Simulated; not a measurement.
**Na: stress in a strained cell**

Na is deformed so: equal xx and yy strain of -3 %. What stress and forces result, by LAPW, PAW and all-electron datasets made for the crystal?

Method: DFT PBEsol, scalar-relativistic.

## (1) The system as given

The structure is hexagonal, space group P6_3/mmc (No. 194). The conventional cell has a = 3.767 Å, b = 3.767 Å, c = 6.154 Å, α = 90.00°, β = 90.00°, γ = 120.00°. Na (site symmetry -6m2) has 12 Na at 3.77 Å as nearest neighbours.

Coordinates:

```
Na
1.0
     3.76700    0.00000    0.00000
    -1.88350    3.26232    0.00000
     0.00000    0.00000    6.15400
Na
2
Direct
  0.33333 0.66667 0.25000
  0.66667 0.33333 0.75000
```

Atoms are numbered in the order of the input: Na1, Na2.

## (2) After the deformation

Space group P6_3/mmc before, P6_3/mmc after.

## (3) LAPW, all electrons

input.yaml

```yaml
crystal:
  lattice:
    - [3.6539909677, 0.0, 0.0]
    - [-1.8269954838, 3.1644490032, 0.0]
    - [0.0, 0.0, 6.154]
  atoms:
    - { symbol: Na, position: [0.3333333333, 0.6666666667, 0.25] }
    - { symbol: Na, position: [0.6666666667, 0.3333333333, 0.75] }
kpoints:
  mp_grid: { grid: [13, 13, 7] }
  band_path:
    path:
      - [0.0, 0.0, 0.0]
      - [0.5, 0.0, 0.0]
      - [0.3333333333, 0.3333333333, 0.0]
      - [0.0, 0.0, 0.0]
      - [0.0, 0.0, 0.5]
      - [0.5, 0.0, 0.5]
      - [0.3333333333, 0.3333333333, 0.5]
      - [0.0, 0.0, 0.5]
      - [0.5, 0.0, 0.5]
    npoints: 5
scf:
  occupations: { method: fermi_dirac, width: 0.05 }
hamiltonian:
  xc: pbesol
  pseudopotentials: { kind: all_electron, lapw: { basis_error: 0.00025 } }
output:
  forces: true
  stress: true
  eigenvalues: true
```

Command:

```console
$ dft run input.yaml --threads 1 --pin off --max-ram 3072MiB --backend cpu --events-out ev --progress --plain --runs-dir out
```

The program printed, shortened:

```text
LAPW: plane waves up to 5.045 Å⁻¹, error target 2.5e-4 eV per atom; small_component_spin mean_spin; Na in spheres of 1.827 Å, 9 of its electrons in bands, Dirac shells []
[...]
Pseudopotentials: kind: all_electron
Pseudopotential: Na, LAPW, valence charge 9, Koelling and Harmon's equation, gaussian nucleus
Functional definition: PBEsol
[...]
Crystal: 2 atoms, lattice volume = 71.158 Å³
Basis set: ecut = 96.98328446583774 eV, 147 PW (Γ), exchange–correlation at level 2
Bands: 13, of which v1, the nominal top of the filled ones, is band 9 counted from 1 (8 counted from 0)
Symmetry: 24 space group operations
Space group: P63/mmc (ITA 194), of the structure as read, at distance tolerance 4.1e-5 Å
k-points: 84 of 1183
[...]
SCF iter   1: F=—  HF=-8819.074396 eV  |F-HF|=—  |Δ(HF+E_count)|=         —  Δρ=1.83e-3  dr2=3.09e-3  ethr=1.72e-5  ⟨swp⟩=4.2  Hψ=8681  notcnv=0
[...]
SCF iter   7: F=-8819.070506 eV  HF=-8819.070506 eV  |F-HF|=1.59e-9  |Δ(HF+E_count)|=   4.89e-8  Δρ=2.44e-6  dr2=7.27e-9  ethr=7.38e-10  ⟨swp⟩=2.0  Hψ=3193  notcnv=0
[...]
NSCF: frozen V_eff on 41 k-points
SCF converged after 7 iterations
Free energy (F): -8819.070506 eV
[...]
E sigma→0 (E₀):  -8819.067180 eV
Entropy (-TS):   -0.006651 eV (-3.325 meV/atom)
Fermi energy:    1.743104 eV
[...]
--- Forces (eV/Å), atoms counted from 1 ---
  atom   1  Na    -0.00000000    -0.00000000     0.00000000
  atom   2  Na    -0.00000000     0.00000000     0.00000000
[...]
--- Stress (GPa, compression-positive) ---
        0.268209       0.000000       0.000000
        0.000000       0.268209       0.000000
        0.000000       0.000000       0.018228
  P = ⅓ Tr σ = 0.1849 GPa (1.849 kbar)
--- Band table (eV; the first three rows and the last of 84) ---
  k-point 0: bands = ["-50.9767", "-50.9748", "-23.0819", "-23.0500", "-23.0500", "-23.0453", "-23.0453", "-23.0442", "-1.6210", "2.1481", "2.5652", "12.2001", "12.2001"]
[...]
```

Wall time 5.9 s (1 thread of Arm Neoverse V2, shared host); peak memory 0.26 GiB.

In short: pressure 0.18 GPa; no gap.

## (4) PAW on the default files

input.yaml

```yaml
crystal:
  lattice:
    - [3.6539909677, 0.0, 0.0]
    - [-1.8269954838, 3.1644490032, 0.0]
    - [0.0, 0.0, 6.154]
  atoms:
    - { symbol: Na, position: [0.3333333333, 0.6666666667, 0.25] }
    - { symbol: Na, position: [0.6666666667, 0.3333333333, 0.75] }
kpoints:
  mp_grid: { grid: [13, 13, 7] }
scf:
  occupations: { method: fermi_dirac, width: 0.05 }
hamiltonian:
  xc: pbesol
  pseudopotentials: { kind: paw }
output:
  forces: true
  stress: true
  eigenvalues: true
  efg: { contact_densities: true }
  write_density: true
  write_potential: true
  elf: true
  volumetric_format: npy
```

Command:

```console
$ dft run input.yaml --threads 1 --pin off --max-ram 3072MiB --backend cpu --events-out ev --progress --plain --runs-dir out
```

The program printed, shortened:

```text
[...]
Pseudopotentials: kind: paw
Pseudopotential: Na, paw, valence charge 9, recommended cutoff 420 eV (normal)
[... 1 set-up line as earlier in the session ...]
[...]
Crystal: 2 atoms, lattice volume = 71.158 Å³
Basis set: ecut = 420 eV, 1353 PW (Γ), exchange–correlation on 50×50×90 points (8 copies of the dense FFT grid, shifted against one another)
Bands: 13, of which v1, the nominal top of the filled ones, is band 9 counted from 1 (8 counted from 0)
[... 2 set-up lines as earlier in the session ...]
k-points: 84 of 1183
[...]
SCF iter   1: F=—  HF=-2951.742086 eV  |F-HF|=—  |Δ(HF+E_count)|=         —  Δρ=1.67e-3  dr2=8.95e-4  ethr=1.77e-3  ⟨swp⟩=4.2  Hψ=5554  notcnv=0
[...]
Fermi energy:    1.896703 eV
[...]
--- Forces (eV/Å), atoms counted from 1 ---
  atom   1  Na     0.00000000     0.00000000     0.00000000
  atom   2  Na    -0.00000000     0.00000000     0.00000000
[...]
--- Stress (GPa, compression-positive) ---
        0.265705       0.000000       0.000000
        0.000000       0.265705       0.000000
        0.000000       0.000000       0.015653
  P = ⅓ Tr σ = 0.1824 GPa (1.824 kbar)
--- PAW observables at the nuclei: V_zz in 10²¹ V/m², potentials from the cell's mean, atoms counted from 1 ---
  atom   1  Na V_zz =    -0.063745   η = 0.0000   by run symmetry: allowed
            electrostatic potential = -971.446142 V   contact ρ = 5878.505790 e/Å³
  atom   2  Na V_zz =    -0.063745   η = 0.0000   by run symmetry: allowed
            electrostatic potential = -971.446142 V   contact ρ = 5878.505790 e/Å³
--- Band table (eV; the first three rows and the last of 84) ---
  k-point 0: bands = ["-50.7962", "-50.7943", "-22.8990", "-22.8670", "-22.8670", "-22.8622", "-22.8622", "-22.8612", "-1.4669", "2.3015", "2.7190", "12.3534", "12.3534"]
[...]
```

It took 4.1 s on 1 thread of Arm Neoverse V2, shared host; peak memory 0.35 GiB.

Read from it: pressure 0.18 GPa; no gap; Vzz Na1 -0.06 (η = 0.00) (10²¹ V/m²).

Density in a lattice plane of the grid's cell (edges 3.65 and 6.15 Å, at 0.333 of the third edge), which holds Na.

Values in e/Å³, 12 rows by 8 columns:
```
 0.03  0.03  0.03  0.03  0.05  0.10  0.08  0.04
 0.04  0.03  0.03  0.05  0.48  3.78  2.38  0.19
 0.05  0.03  0.03  0.08  2.49 17.10 11.97  0.69
 0.04  0.03  0.03  0.05  0.49  4.03  2.54  0.20
 0.03  0.03  0.03  0.03  0.05  0.08  0.07  0.04
 0.03  0.03  0.03  0.03  0.03  0.03  0.03  0.03
 0.03  0.03  0.03  0.03  0.03  0.03  0.03  0.03
 0.04  0.05  0.05  0.04  0.03  0.03  0.03  0.03
 0.04  0.08  0.07  0.04  0.03  0.03  0.03  0.03
 0.04  0.05  0.05  0.04  0.03  0.03  0.03  0.03
 0.03  0.03  0.03  0.03  0.03  0.03  0.03  0.03
 0.03  0.03  0.03  0.03  0.03  0.03  0.03  0.03
```
Columns run along the first of these edges and rows up along the second, over one cell in 8 and 12 even steps from the bottom left corner. Atoms in the plane (fractional): Na at (0.67, 0.75).

ELF in the same plane.

Values, 12 rows by 8 columns:
```
0.26 0.51 0.46 0.15 0.03 0.06 0.05 0.05
0.05 0.40 0.28 0.03 0.35 0.61 0.59 0.16
0.03 0.33 0.19 0.04 0.56 0.29 0.45 0.40
0.05 0.40 0.28 0.03 0.35 0.59 0.57 0.17
0.26 0.51 0.47 0.15 0.03 0.05 0.04 0.04
0.48 0.48 0.48 0.46 0.33 0.22 0.25 0.38
0.26 0.14 0.17 0.33 0.50 0.55 0.55 0.47
0.05 0.03 0.04 0.10 0.38 0.55 0.53 0.27
0.03 0.04 0.04 0.05 0.30 0.54 0.50 0.18
0.05 0.03 0.03 0.10 0.38 0.55 0.53 0.27
0.26 0.15 0.17 0.33 0.50 0.55 0.54 0.47
0.49 0.48 0.49 0.47 0.34 0.21 0.24 0.39
```
Columns run along the first of these edges and rows up along the second, over one cell in 8 and 12 even steps from the bottom left corner. Atoms in the plane (fractional): Na at (0.67, 0.75).

Both are smooth fields of the valence electrons: close to the nuclei they are not physical.

Maxima of ELF outside the ion cores: 0.57 between the atoms, 2.2 Å from Na.

## (5) All-electron PAW on datasets made for the crystal

Changes to input.yaml since step 4:

```diff
@@ -14,3 +14,3 @@
   xc: pbesol
-  pseudopotentials: { kind: paw }
+  pseudopotentials: { kind: all_electron, datasets: crystal }
 output:
@@ -20,5 +20 @@
   efg: { contact_densities: true }
-  write_density: true
-  write_potential: true
-  elf: true
-  volumetric_format: npy
```

Command:

```console
$ dft run input.yaml --threads 1 --pin off --max-ram 3072MiB --backend cpu --events-out ev --progress --plain --runs-dir out
```

The program printed, shortened:

```text
[...]
[... 1 set-up line as earlier in the session ...]
Pseudopotential: Na, paw, valence charge 9, recommended cutoff 160 eV (normal), Koelling and Harmon's equation, gaussian nucleus
[... 1 set-up line as earlier in the session ...]
[...]
Crystal: 2 atoms, lattice volume = 71.158 Å³
Basis set: ecut = 160 eV, 337 PW (Γ), exchange–correlation on 32×32×54 points (8 copies of the dense FFT grid, shifted against one another)
Bands: 13, of which v1, the nominal top of the filled ones, is band 9 counted from 1 (8 counted from 0)
[... 2 set-up lines as earlier in the session ...]
k-points: 84 of 1183
[...]
SCF iter   1: F=—  HF=-8819.076296 eV  |F-HF|=—  |Δ(HF+E_count)|=         —  Δρ=4.09e-3  dr2=2.33e-2  ethr=1.30e-4  ⟨swp⟩=5.2  Hψ=7548  notcnv=0
[...]
--- Forces (eV/Å), atoms counted from 1 ---
  atom   1  Na     0.00000000    -0.00000000     0.00000000
  atom   2  Na    -0.00000000     0.00000000     0.00000000
[...]
--- Stress (GPa, compression-positive) ---
        0.267112       0.000000       0.000000
        0.000000       0.267112       0.000000
        0.000000       0.000000       0.016955
  P = ⅓ Tr σ = 0.1837 GPa (1.837 kbar)
--- PAW observables at the nuclei: V_zz in 10²¹ V/m², potentials from the cell's mean, atoms counted from 1 ---
  atom   1  Na V_zz =    -0.060062   η = 0.0000   by run symmetry: allowed
            electrostatic potential = -970.447455 V   contact ρ = 5881.324263 e/Å³
  atom   2  Na V_zz =    -0.060062   η = 0.0000   by run symmetry: allowed
            electrostatic potential = -970.447455 V   contact ρ = 5881.324263 e/Å³
--- Band table (eV; the first three rows and the last of 84) ---
  k-point 0: bands = ["-50.9773", "-50.9753", "-23.0825", "-23.0506", "-23.0506", "-23.0458", "-23.0458", "-23.0449", "-1.6210", "2.1482", "2.5652"]
[...]
```

It took 5.8 s on 1 thread of Arm Neoverse V2, shared host; peak memory 0.31 GiB.

This run gives: pressure 0.18 GPa; no gap; Vzz Na1 -0.06 (η = 0.00) (10²¹ V/m²).

## (6) Side by side

Stress (GPa, compression positive):

| method | xx | yy | zz | yz | xz | xy |
| --- | --- | --- | --- | --- | --- | --- |
| LAPW | 0.27 | 0.27 | 0.02 | 0.00 | 0.00 | 0.00 |
| PAW | 0.27 | 0.27 | 0.02 | 0.00 | 0.00 | 0.00 |
| crystal datasets | 0.27 | 0.27 | 0.02 | 0.00 | 0.00 | 0.00 |

```
          method  pressure (GPa)  Vzz Na1 (10²¹ V/m²)  SCF cycles, all passes
            LAPW            0.18                    –                       7
             PAW            0.18                -0.06                       6
crystal datasets            0.18                -0.06                       9
```

## (7) Summary of results

```
                                 quantity                                           value
                                 pressure  LAPW 0.18, PAW 0.18, crystal datasets 0.18 GPa
largest shear or deviatoric stress (LAPW)                                        0.17 GPa
```

The largest part of the stress beyond the pressure is 0.17 GPa in size, in the zz component; the atoms are carried along and not relaxed. No run of the undeformed cell stands beside it, so the pressure holds what the given cell had before the change. PAW: stress within 0.01 GPa of LAPW. Crystal datasets: stress within 0.01 GPa of LAPW.
